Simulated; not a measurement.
# GeB4P: one candidate of a structure search

Aim: relax a trial structure of GeB4P and see where it ends.

Program: an electronic-structure code. Level of theory: DFT PBE, scalar-relativistic, plane waves, PAW. These are calculated values, not measurements.

### Step 1. The starting structure

It takes space group P4/mmm (No. 123, tetragonal). Conventional cell: a = 3.231 Å, b = 3.231 Å, c = 5.442 Å, α = 90.00°, β = 90.00°, γ = 90.00°. Ge (site symmetry 4/mmm) has 10 B at 2.16 to 2.36 Å in its first shell of neighbours. Around B (site symmetry 4mm) lie 1 B at 1.13 Å. Around B (site symmetry 4mm) lie 1 B at 1.14 Å. P (site symmetry 4/mmm) is surrounded by 10 B at 2.15 to 2.35 Å.

Coordinates:

```cif
data_structure
_symmetry_space_group_name_H-M 'P 1'
_symmetry_Int_Tables_number 1
_cell_length_a 3.2313
_cell_length_b 3.2313
_cell_length_c 5.4421
_cell_angle_alpha 90.000
_cell_angle_beta 90.000
_cell_angle_gamma 90.000
_cell_volume 56.82
loop_
_atom_site_label
_atom_site_type_symbol
_atom_site_fract_x
_atom_site_fract_y
_atom_site_fract_z
_atom_site_occupancy
Ge1 Ge 0.00000 0.00000 0.00000 1
B1 B 0.00000 0.00000 0.60384 1
B2 B 0.50000 0.50000 0.10520 1
B3 B 0.50000 0.50000 0.89480 1
B4 B 0.00000 0.00000 0.39616 1
P1 P 0.50000 0.50000 0.50000 1
```

The cell is invented: species swapped into a database cell of CeDyC4 (P4/mmm, No. 123), with Ge on the Ce sites, P on the Dy sites and B on the C sites. Its size is a rough estimate.

### Step 2. Probe: one point on a coarse mesh

input.yaml

```yaml
crystal:
  lattice:
    - [3.23128608, 0.0, 0.0]
    - [0.0, 3.23128608, 0.0]
    - [0.0, 0.0, 5.44211678]
  atoms:
    - { symbol: Ge, position: [0.0, 0.0, 0.0] }
    - { symbol: B, position: [0.0, 0.0, 0.60383803] }
    - { symbol: B, position: [0.5, 0.5, 0.105198] }
    - { symbol: B, position: [0.5, 0.5, 0.894802] }
    - { symbol: B, position: [0.0, 0.0, 0.39616197] }
    - { symbol: P, position: [0.5, 0.5, 0.5] }
basis:
  ecutwfc: 420
kpoints:
  mp_grid: { grid: [6, 6, 4] }
hamiltonian:
  xc: pbe
scf:
  occupations: { method: gaussian, width: 0.1 }
  lower_state_search: "off"
output:
  forces: true
  stress: true
  eigenvalues: true
```

Launch:

```sh
dft run input.yaml --threads 1 --pin off --max-ram 2560MiB --backend cpu --events-out ev --progress --plain --runs-dir out
```

The log of the run, cut to the lines that bear on the results:

```text
[...]
SCF converged after 7 iterations
Free energy (F): -5657.565888 eV
[...]
E sigma→0 (E₀):  -5657.561612 eV
Entropy (-TS):   -0.008552 eV (-1.425 meV/atom)
Fermi energy:    12.129247 eV
[...]
--- Forces (eV/Å), atoms counted from 1 ---
  atom   1  Ge    -0.00000000    -0.00000000     0.00000000
  atom   2  B      0.00000000     0.00000000    31.58762443
  atom   3  B     -0.00000000     0.00000000    28.25274220
  atom   4  B     -0.00000000     0.00000000   -28.25274220
  atom   5  B      0.00000000     0.00000000   -31.58762443
  atom   6  P      0.00000000     0.00000000     0.00000000
[...]
--- Stress (GPa, compression-positive) ---
       15.220408       0.000000       0.000000
        0.000000      15.220408       0.000000
        0.000000       0.000000     171.414219
  P = ⅓ Tr σ = 67.2850 GPa (672.850 kbar)
--- Band table (eV; the first three rows and the last of 30) ---
  k-point 0: bands = ["-13.4137", "-13.3762", "-13.2656", "-13.2460", "-13.2460", "-4.3813", "-1.4372", "1.9868", "6.3298", "6.3883", "6.3883", "7.7135", "9.0108", "9.0108", "10.9471", "14.1070", "14.6516", "15.0251", "15.0251", "15.3698", "15.4721", "17.3130"]
[...]
```

Run time: 2.8 s. Hardware: 1 thread of Arm Neoverse V1, shared host; peak memory 0.32 GiB.

From the probe: pressure 67.3 GPa, largest force 31.59 eV/Å, gap on this mesh none (metal). A guess like this is first relaxed loosely on the coarse mesh.

### Step 3. Coarse relaxation

Edit input.yaml of step 2 so:

```diff
@@ -25 +25,6 @@
   eigenvalues: true
+relax:
+  adjacent_minimum: "off"
+  f_tol: 0.04
+  max_steps: 70
+  cell: { stress_tol: 0.4 }
```

Launch:

```sh
dft run input.yaml --threads 1 --pin off --max-ram 2560MiB --backend cpu --events-out ev --progress --plain --runs-dir out
```

The log of the run:

```text
Warning: RAYON_NUM_THREADS=1 ignored (pool sized by the plan → 1); use --threads N
Engine: dft, aarch64-unknown-linux-gnu
Pseudopotentials: kind: paw
Pseudopotential: Ge, paw, valence charge 14, recommended cutoff 420 eV (normal), Ge.paw
Pseudopotential: B, paw, valence charge 3, recommended cutoff 420 eV (normal), B.paw
Pseudopotential: P, paw, valence charge 5, recommended cutoff 420 eV (normal), P.paw
Functional definition: PBE
  parameter kappa = 0.804
  parameter beta = 0.06672455060314922
  exchange = pbe_x(kappa = kappa, mu = beta*pi^2/3)
  correlation = pbe_c(beta = beta)
Crystal: 6 atoms, lattice volume = 56.822 Å³
Basis set: ecut = 420 eV, 1107 PW (Γ), exchange–correlation on 48×48×80 points (8 copies of the dense FFT grid, shifted against one another)
Bands: 22, of which v1, the nominal top of the filled ones, is band 16 counted from 1 (15 counted from 0)
Symmetry: 16 space group operations
Space group: P4/mmm (ITA 123), of the structure as read, at distance tolerance 3.8e-5 Å
k-points: 30 of 144
Non-local potential: Ge, projectors of the file, l = 0: 2, l = 1: 2, l = 2: 3, l = 3: 1
Non-local potential: B, projectors of the file, l = 0: 2, l = 1: 2, l = 2: 1
Non-local potential: P, projectors of the file, l = 0: 2, l = 1: 2, l = 2: 2
PAW form: soft (Blöchl's): semilocal exchange-correlation on the pseudo side does not see the compensation charge
PAW one-centre angular grid: Ge, 590 points (default); XC on 64 Gauss nodes
PAW one-centre angular grid: B, 110 points (default); XC on 64 Gauss nodes
PAW one-centre angular grid: P, 110 points (default); XC on 64 Gauss nodes
Initial density: superposition of atomic densities (neutral atoms: chi_scale 0, normalization atom), corrected by the library's trained network
Initial wavefunctions: pseudopotential atomic-orbital guess
Functional: x = pbe(κ = 0.804, μ = 0.2195149727645171), c = pbe(β = 0.06672455060314922)
SCF iter   1: F=—  HF=-5657.573859 eV  |F-HF|=—  |Δ(HF+E_count)|=         —  Δρ=1.28e-2  dr2=8.45e-2  ethr=1.77e-3  ⟨swp⟩=5.3  Hψ=3264  notcnv=0
preconditioner: auto → Kerker (q_TF=auto, 2.466 Å⁻¹)  [metal: Δε(μ)=0.088 eV  Ē_g=16.297 eV  σ=0.100 eV  W_gap=0.46  n_scr=16 (ndim 8)  ℏωp=27.4 eV  f_vac=0.000  D(μ)=1.79/eV (n_scr^D=16)]
SCF iter   2: F=—  HF=-5657.569901 eV  |F-HF|=—  |Δ(HF+E_count)|=   3.96e-3  Δρ=8.01e-3  dr2=3.82e-2  ethr=2.73e-4  ⟨swp⟩=1.0  Hψ=900  notcnv=0
SCF iter   3: F=—  HF=-5657.566419 eV  |F-HF|=—  |Δ(HF+E_count)|=   3.48e-3  Δρ=1.23e-3  dr2=1.97e-3  ethr=1.23e-4  ⟨swp⟩=2.3  Hψ=904  notcnv=0
SCF iter   4: F=—  HF=-5657.566007 eV  |F-HF|=—  |Δ(HF+E_count)|=   4.12e-4  Δρ=6.86e-4  dr2=7.19e-4  ethr=6.35e-6  ⟨swp⟩=2.0  Hψ=831  notcnv=0
SCF iter   5: F=—  HF=-5657.565888 eV  |F-HF|=—  |Δ(HF+E_count)|=   1.20e-4  Δρ=1.74e-4  dr2=2.82e-5  ethr=2.32e-6  ⟨swp⟩=2.0  Hψ=751  notcnv=0  defer=1
SCF iter   6: F=—  HF=-5657.565888 eV  |F-HF|=—  |Δ(HF+E_count)|=   2.66e-7  Δρ=4.11e-5  dr2=1.47e-6  ethr=9.09e-8  ⟨swp⟩=2.1  Hψ=1053  notcnv=0  defer=6
SCF iter   7: F=-5657.565888 eV  HF=-5657.565888 eV  |F-HF|=1.02e-8  |Δ(HF+E_count)|=   1.91e-7  Δρ=8.91e-6  dr2=5.71e-8  ethr=3.23e-10  ⟨swp⟩=7.8  Hψ=3344  notcnv=0
SCF 1 converged in 7 iterations: F = -5657.565888 eV  dr2 = 5.71e-8
relax step   1: F+E_penalty+E_count = -5657.56588772 eV  Δ(F+E_penalty+E_count) = +0.000e0 eV  max|allowed force component| = 3.159e1 eV/Å  Δτ_max = 0.0000 Å  P = +67.285 GPa  Ω = 56.822 Å³  (7 SCF iters, dr2 threshold 1.00e-7 eV, accepted)
Crystal: 6 atoms, lattice volume = 60.238 Å³
Basis set: ecut = 420 eV, 1179 PW (Γ), exchange–correlation on 48×48×80 points (8 copies of the dense FFT grid, shifted against one another)
Initial density: handed on by an earlier stage of this run
Initial wavefunctions: those handed on with the density
SCF iter   1: F=—  HF=-5666.661833 eV  |F-HF|=—  |Δ(HF+E_count)|=         —  Δρ=6.56e-2  dr2=3.30e0  ethr=3.10e-3  ⟨swp⟩=6.2  Hψ=3060  notcnv=0
preconditioner: auto → Kerker (q_TF=auto, 2.442 Å⁻¹)  [metal: Δε(μ)=0.035 eV  Ē_g=15.967 eV  σ=0.100 eV  W_gap=0.19  n_scr=16 (ndim 8)  ℏωp=26.6 eV  f_vac=0.000  D(μ)=1.66/eV (n_scr^D=14)]
SCF iter   2: F=—  HF=-5665.760727 eV  |F-HF|=—  |Δ(HF+E_count)|=   9.01e-1  Δρ=2.95e-2  dr2=6.38e-1  ethr=3.10e-3  ⟨swp⟩=2.0  Hψ=1235  notcnv=0  defer=43
SCF iter   3: F=—  HF=-5665.546372 eV  |F-HF|=—  |Δ(HF+E_count)|=   2.14e-1  Δρ=4.07e-3  dr2=1.11e-2  ethr=2.06e-3  ⟨swp⟩=2.0  Hψ=1002  notcnv=0  defer=43
SCF iter   4: F=—  HF=-5665.544681 eV  |F-HF|=—  |Δ(HF+E_count)|=   1.69e-3  Δρ=1.64e-3  dr2=1.32e-3  ethr=3.58e-5  ⟨swp⟩=2.2  Hψ=1263  notcnv=0  defer=40
SCF iter   5: F=—  HF=-5665.543747 eV  |F-HF|=—  |Δ(HF+E_count)|=   9.34e-4  Δρ=7.38e-4  dr2=2.83e-4  ethr=4.27e-6  ⟨swp⟩=2.3  Hψ=1003  notcnv=0  defer=40
SCF iter   6: F=—  HF=-5665.543791 eV  |F-HF|=—  |Δ(HF+E_count)|=   4.36e-5  Δρ=1.79e-4  dr2=2.13e-5  ethr=9.14e-7  ⟨swp⟩=2.7  Hψ=1102  notcnv=0  defer=39
SCF iter   7: F=—  HF=-5665.543791 eV  |F-HF|=—  |Δ(HF+E_count)|=   6.67e-7  Δρ=4.54e-5  dr2=1.06e-6  ethr=6.88e-8  ⟨swp⟩=2.1  Hψ=831  notcnv=0  defer=39
SCF iter   8: F=-5665.543792 eV  HF=-5665.543792 eV  |F-HF|=9.88e-9  |Δ(HF+E_count)|=   5.84e-7  Δρ=1.17e-5  dr2=6.93e-8  ethr=1.94e-9  ⟨swp⟩=9.5  Hψ=3061  notcnv=0
SCF 2 converged in 8 iterations: F = -5665.543792 eV  dr2 = 6.93e-8
relax step   2: F+E_penalty+E_count = -5665.54379209 eV  Δ(F+E_penalty+E_count) = -7.978e0 eV  max|allowed force component| = 6.703e0 eV/Å  Δτ_max = 0.1117 Å  P = +18.426 GPa  Ω = 60.238 Å³  energy of the carried Pulay correction = -3.883e-3 eV  (8 SCF iters, dr2 threshold 6.00e-7 eV, accepted)
Crystal: 6 atoms, lattice volume = 63.124 Å³
Basis set: ecut = 420 eV, 1243 PW (Γ), exchange–correlation on 48×48×80 points (8 copies of the dense FFT grid, shifted against one another)
iter 1 solved again at ethr=1.04e-3 eV; its pass at ethr=3.10e-3 eV (dr2=3.24e-1 eV) is discarded
SCF iter   1: F=—  HF=-5666.397751 eV  |F-HF|=—  |Δ(HF+E_count)|=         —  Δρ=1.86e-2  dr2=3.25e-1  ethr=1.04e-3  ⟨swp⟩=1.0  Hψ=3834  notcnv=0
preconditioner: auto → none  [insulator: Δε(μ)=0.099 eV  Ē_g=15.562 eV  σ=0.100 eV  W_gap=0.51  n_scr=16 (ndim 8)  ℏωp=26.0 eV  f_vac=0.000  D(μ)=1.74/eV (n_scr^D=14)  ε∞_Penn≈3.8]
SCF iter   2: F=—  HF=-5666.299293 eV  |F-HF|=—  |Δ(HF+E_count)|=   9.85e-2  Δρ=5.93e-3  dr2=3.42e-2  ethr=1.04e-3  ⟨swp⟩=2.2  Hψ=1039  notcnv=0
SCF iter   3: F=—  HF=-5666.290273 eV  |F-HF|=—  |Δ(HF+E_count)|=   9.02e-3  Δρ=1.12e-3  dr2=9.39e-4  ethr=1.10e-4  ⟨swp⟩=2.0  Hψ=908  notcnv=0
SCF iter   4: F=—  HF=-5666.290185 eV  |F-HF|=—  |Δ(HF+E_count)|=   8.81e-5  Δρ=3.35e-4  dr2=7.10e-5  ethr=3.03e-6  ⟨swp⟩=2.8  Hψ=1156  notcnv=0
SCF iter   5: F=—  HF=-5666.290214 eV  |F-HF|=—  |Δ(HF+E_count)|=   2.88e-5  Δρ=9.59e-5  dr2=3.14e-6  ethr=2.29e-7  ⟨swp⟩=2.0  Hψ=1101  notcnv=0
SCF iter   6: F=-5666.290215 eV  HF=-5666.290214 eV  |F-HF|=1.21e-7  |Δ(HF+E_count)|=   6.54e-7  Δρ=2.28e-5  dr2=1.20e-7  ethr=1.94e-9  ⟨swp⟩=7.2  Hψ=3201  notcnv=0
SCF 3 converged in 6 iterations: F = -5666.290215 eV  dr2 = 1.20e-7
relax step   3: F+E_penalty+E_count = -5666.29021461 eV  Δ(F+E_penalty+E_count) = -7.464e-1 eV  max|allowed force component| = 3.220e0 eV/Å  Δτ_max = 0.0317 Å  P = +6.586 GPa  Ω = 63.124 Å³  energy of the carried Pulay correction = -6.991e-3 eV  (6 SCF iters, dr2 threshold 6.00e-7 eV, accepted)
[... from here on, the SCF cycles and remarks between the steps are left out ...]
relax step   4: F+E_penalty+E_count = -5666.55725399 eV  Δ(F+E_penalty+E_count) = -2.670e-1 eV  max|allowed force component| = 1.035e0 eV/Å  Δτ_max = 0.0313 Å  P = +0.342 GPa  Ω = 64.057 Å³  energy of the carried Pulay correction = -7.965e-3 eV  (7 SCF iters, dr2 threshold 6.00e-7 eV, accepted)
relax step   5: F+E_penalty+E_count = -5666.61369958 eV  Δ(F+E_penalty+E_count) = -5.645e-2 eV  max|allowed force component| = 5.124e-1 eV/Å  Δτ_max = 0.0207 Å  P = -0.361 GPa  Ω = 62.884 Å³  energy of the carried Pulay correction = -6.739e-3 eV  (6 SCF iters, dr2 threshold 6.00e-7 eV, accepted)
relax step   6: F+E_penalty+E_count = -5666.62669380 eV  Δ(F+E_penalty+E_count) = -1.299e-2 eV  max|allowed force component| = 2.909e-1 eV/Å  Δτ_max = 0.0211 Å  P = +1.468 GPa  Ω = 61.022 Å³  energy of the carried Pulay correction = -4.743e-3 eV  (6 SCF iters, dr2 threshold 6.00e-7 eV, accepted)
relax step   7: F+E_penalty+E_count = -5666.63179371 eV  Δ(F+E_penalty+E_count) = -5.100e-3 eV  max|allowed force component| = 9.032e-2 eV/Å  Δτ_max = 0.0058 Å  P = +0.300 GPa  Ω = 61.650 Å³  energy of the carried Pulay correction = -5.423e-3 eV  (5 SCF iters, dr2 threshold 6.00e-7 eV, accepted)
relax step   8: F+E_penalty+E_count = -5666.63310049 eV  Δ(F+E_penalty+E_count) = -1.307e-3 eV  max|allowed force component| = 4.730e-2 eV/Å  Δτ_max = 0.0030 Å  P = -0.012 GPa  Ω = 61.599 Å³  energy of the carried Pulay correction = -5.368e-3 eV  (5 SCF iters, dr2 threshold 6.00e-7 eV, accepted)
relax step   9: F+E_penalty+E_count = -5666.63315902 eV  Δ(F+E_penalty+E_count) = -5.853e-5 eV  max|allowed force component| = 4.990e-2 eV/Å  Δτ_max = 0.0022 Å  P = +0.054 GPa  Ω = 61.532 Å³  energy of the carried Pulay correction = -5.296e-3 eV  (4 SCF iters, dr2 threshold 1.40e-7 eV, rejected (line search))
relax step  10: F+E_penalty+E_count = -5666.63323264 eV  Δ(F+E_penalty+E_count) = -1.322e-4 eV  max|allowed force component| = 4.209e-4 eV/Å  Δτ_max = 0.0011 Å  P = -0.000 GPa  Ω = 61.575 Å³  energy of the carried Pulay correction = -5.342e-3 eV  (5 SCF iters, accepted)
Initial wavefunctions: pseudopotential atomic-orbital guess (no wavefunctions were taken with the density)
iter 1 solved again at ethr=2.95e-7 eV; its pass at ethr=3.10e-3 eV (dr2=9.15e-5 eV) is discarded
SCF iter   1: F=—  HF=-5666.637226 eV  |F-HF|=—  |Δ(HF+E_count)|=         —  Δρ=1.21e-3  dr2=2.16e-5  ethr=2.95e-7  ⟨swp⟩=2.8  Hψ=4683  notcnv=0
preconditioner: auto → Kerker (q_TF=auto, 2.433 Å⁻¹)  [metal: Δε(μ)=0.045 eV  Ē_g=15.598 eV  σ=0.100 eV  W_gap=0.24  n_scr=16 (ndim 8)  ℏωp=26.3 eV  f_vac=0.000  D(μ)=1.97/eV (n_scr^D=16)]
SCF iter   2: F=—  HF=-5666.639480 eV  |F-HF|=—  |Δ(HF+E_count)|=   2.25e-3  Δρ=6.14e-4  dr2=5.63e-6  ethr=6.98e-8  ⟨swp⟩=1.2  Hψ=690  notcnv=0
SCF iter   3: F=—  HF=-5666.640232 eV  |F-HF|=—  |Δ(HF+E_count)|=   7.51e-4  Δρ=1.74e-5  dr2=1.72e-8  ethr=1.82e-8  ⟨swp⟩=2.0  Hψ=967  notcnv=0
SCF iter   4: F=—  HF=-5666.640230 eV  |F-HF|=—  |Δ(HF+E_count)|=   1.43e-6  Δρ=4.18e-6  dr2=5.21e-9  ethr=1.24e-11  ⟨swp⟩=5.3  Hψ=2800  notcnv=0
SCF iter   5: F=-5666.640230 eV  HF=-5666.640230 eV  |F-HF|=1.01e-9  |Δ(HF+E_count)|=   2.46e-9  Δρ=1.50e-6  dr2=5.94e-10  ethr=1.24e-11  ⟨swp⟩=4.0  Hψ=1935  notcnv=0
SCF 11 converged in 5 iterations: F = -5666.640230 eV  dr2 = 5.94e-10
relax step  11: F+E_penalty+E_count = -5666.64023018 eV  Δ(F+E_penalty+E_count) = -6.998e-3 eV  max|allowed force component| = 1.931e-3 eV/Å  Δτ_max = 0.0000 Å  P = +0.129 GPa  Ω = 61.575 Å³  stress off target by 1.86e-1 GPa  SCF on the basis re-selected at this cell (its energy is not comparable with the rows above)  (5 SCF iters)
basis re-selected at this cell: Δ(F+E_penalty+E_count) = -6.998e-3 eV, ΔP = +0.129 GPa vs the last step (what re-selecting the basis moved, of the pressure what is left beyond the Pulay correction that the steps carried, after the strain that the cell walked since its last selection, with what the two solves' SCF thresholds leave and, on support functions, any second-order correction that the steps lacked; it is no measure of the basis error at this ecutwfc). This SCF's stress stands 1.86e-1 GPa from its target on what of the cell is left free (relax.cell.stress_tol is 4.00e-1 GPa) and its largest allowed force component is 1.93e-3 eV/Å (relax.f_tol is 4.00e-2 eV/Å): within both
SCF converged after 5 iterations
Free energy (F): -5666.640230 eV
Harris-Foulkes:  -5666.640230 eV  (|F-HF|=1.01e-9)
Internal energy: -5666.630376 eV  (E = F + TS)
E sigma→0 (E₀):  -5666.635303 eV
Entropy (-TS):   -0.009854 eV (-1.642 meV/atom)
Fermi energy:    11.031186 eV
--- Per-component energies (eV) ---
  E_band       = -47.138135
  E_kinetic    = 365.323033
  E_local      = -2632.129287  (includes V_loc(G=0)·N_el)
  E_nonlocal   = 503.865140
  E_hartree    = 1161.974345
  E_xc         = -262.519105
  E_vxc        = -274.340233  (∫ρ·V_xc dr)
  E_paw        = -2904.933542  (= ΣΔE_a)
  E_vpaw       = -333.804725  (= ΣTr[D̂ρ^β])
  E_aug_tail   = 0.000287  (compensation charges beyond the density's cutoff)
  E_ewald      = -1898.211246
  E_smearing   = -0.009854  (= −TS)
  E_closure    = 0.000000  (closes the sum)
  Σ components = -5666.640230   (vs F -5666.640230, Δ=0.00e0)
--- Forces (eV/Å), atoms counted from 1 ---
  atom   1  Ge    -0.00000000     0.00000000     0.00000000
  atom   2  B     -0.00000000     0.00000000     0.00109933
  atom   3  B      0.00000000     0.00000000     0.00193103
  atom   4  B      0.00000000     0.00000000    -0.00193103
  atom   5  B      0.00000000     0.00000000    -0.00109933
  atom   6  P      0.00000000     0.00000000     0.00000000
  max |Σ_I F_I| component: 2.17e-19 eV/Å
--- Stress (GPa, compression-positive) ---
        0.099991       0.000000       0.000000
        0.000000       0.099991       0.000000
        0.000000       0.000000       0.186336
  P = ⅓ Tr σ = 0.1288 GPa (1.288 kbar)
--- Band table (eV; the first three rows and the last of 30) ---
  k-point 0: bands = ["-14.2724", "-14.2426", "-14.2201", "-14.1594", "-14.1594", "-4.7497", "-1.6083", "0.5018", "5.6180", "6.3565", "6.3565", "6.9489", "8.4893", "9.9274", "9.9274", "11.9885", "11.9885", "12.9894", "14.0310", "14.3540", "15.1305", "16.3899"]
  k-point 1: bands = ["-14.2724", "-14.2426", "-14.2199", "-14.1594", "-14.1594", "-4.5272", "-2.5280", "1.8699", "5.6031", "6.4908", "6.6054", "6.6054", "7.6823", "8.8624", "8.8624", "12.3983", "13.5045", "13.5045", "14.2640", "14.4628", "16.5548", "16.5548"]
  k-point 2: bands = ["-14.2724", "-14.2426", "-14.2198", "-14.1595", "-14.1595", "-4.0974", "-3.3691", "4.0198", "4.3357", "5.9629", "7.0804", "7.0804", "7.1600", "7.9245", "7.9245", "12.8284", "13.6150", "14.6647", "15.8007", "15.8506", "15.8506", "15.9655"]
  k-point 29: bands = ["-14.2859", "-14.2134", "-14.1953", "-14.1727", "-14.1727", "-0.1801", "1.7934", "1.7944", "1.9806", "3.5142", "3.5142", "4.1083", "4.1083", "5.9551", "6.8791", "11.1178", "12.5098", "12.9302", "12.9302", "13.0048", "13.0048", "18.8164"]
--- Relaxed structure (10 steps of the walk, 9 accepted, 1 SCFs on fresh bases) ---
  F+E_penalty+E_count = -5666.64023018 eV   max|allowed force component| = 1.931e-3 eV/Å   (the final SCF, on the basis selected at the relaxed cell)
  cell:  # Å, volume = 61.5747 Å³
    - [3.302151915989764, -1.3354581570461867e-33, 0.0]
    - [-1.3354581570461867e-33, 3.302151915989764, 0.0]
    - [0.0, 0.0, 5.646874233568053]
  atoms:
    - { symbol: Ge, position: [-2.905237848283275e-34, 1.0779685778724374e-34, 3.4532220487218966e-19] }
    - { symbol: B, position: [4.861723654486597e-34, -1.1804105161583707e-34, 0.6384120953024244] }
    - { symbol: B, position: [0.5, 0.5, 0.142430463649347] }
    - { symbol: B, position: [0.5, 0.5, 0.8575695363506529] }
    - { symbol: B, position: [-2.281273315087134e-34, 1.1641129350674289e-36, 0.3615879046975757] }
    - { symbol: P, position: [0.5, 0.5, 0.5] }
```

Run time: 33 s. Hardware: 1 thread of Arm Neoverse V1, shared host; peak memory 0.34 GiB.

Relaxation path:

| step | energy from step 1 (eV/cell) | largest force component (eV/Å) | pressure (GPa) | volume (Å³) |
| --- | --- | --- | --- | --- |
| 1 | 0.0000 | 31.5877 | 67.29 | 56.82 |
| 2 | -7.9779 | 6.7032 | 18.43 | 60.24 |
| 3 | -8.7243 | 3.2204 | 6.59 | 63.12 |
| 4 | -8.9914 | 1.0347 | 0.34 | 64.06 |
| 5 | -9.0478 | 0.5124 | -0.36 | 62.88 |
| 6 | -9.0608 | 0.2909 | 1.47 | 61.02 |
| 7 | -9.0659 | 0.0903 | 0.30 | 61.65 |
| 8 | -9.0672 | 0.0473 | -0.01 | 61.60 |
| 9 | -9.0673 | 0.0499 | 0.05 | 61.53 |
| 10 | -9.0673 | 0.0004 | 0.00 | 61.57 |
| 11 | -9.0743 | 0.0019 | 0.13 | 61.57 |

Step 1 is the start. Step 11 repeats the geometry before it on a plane-wave basis chosen anew for that cell, so its energy need not be comparable with the rows above. Step 9 was tried and not accepted.

|  | before | after | change |
| --- | --- | --- | --- |
| a (Å) | 3.231 | 3.302 | +2.2 % |
| b (Å) | 3.231 | 3.302 | +2.2 % |
| c (Å) | 5.442 | 5.647 | +3.8 % |
| volume (Å³/atom) | 9.47 | 10.26 | +8.4 % |
| shortest distance (Å) | 1.130 | 1.563 | +38.3 % |
| space group (0.01 Å) | P4/mmm | P4/mmm | same |

The run keeps the 16 symmetry operations of the start, so it could not have lowered the symmetry.

(Part 1 of 3 ends here.)
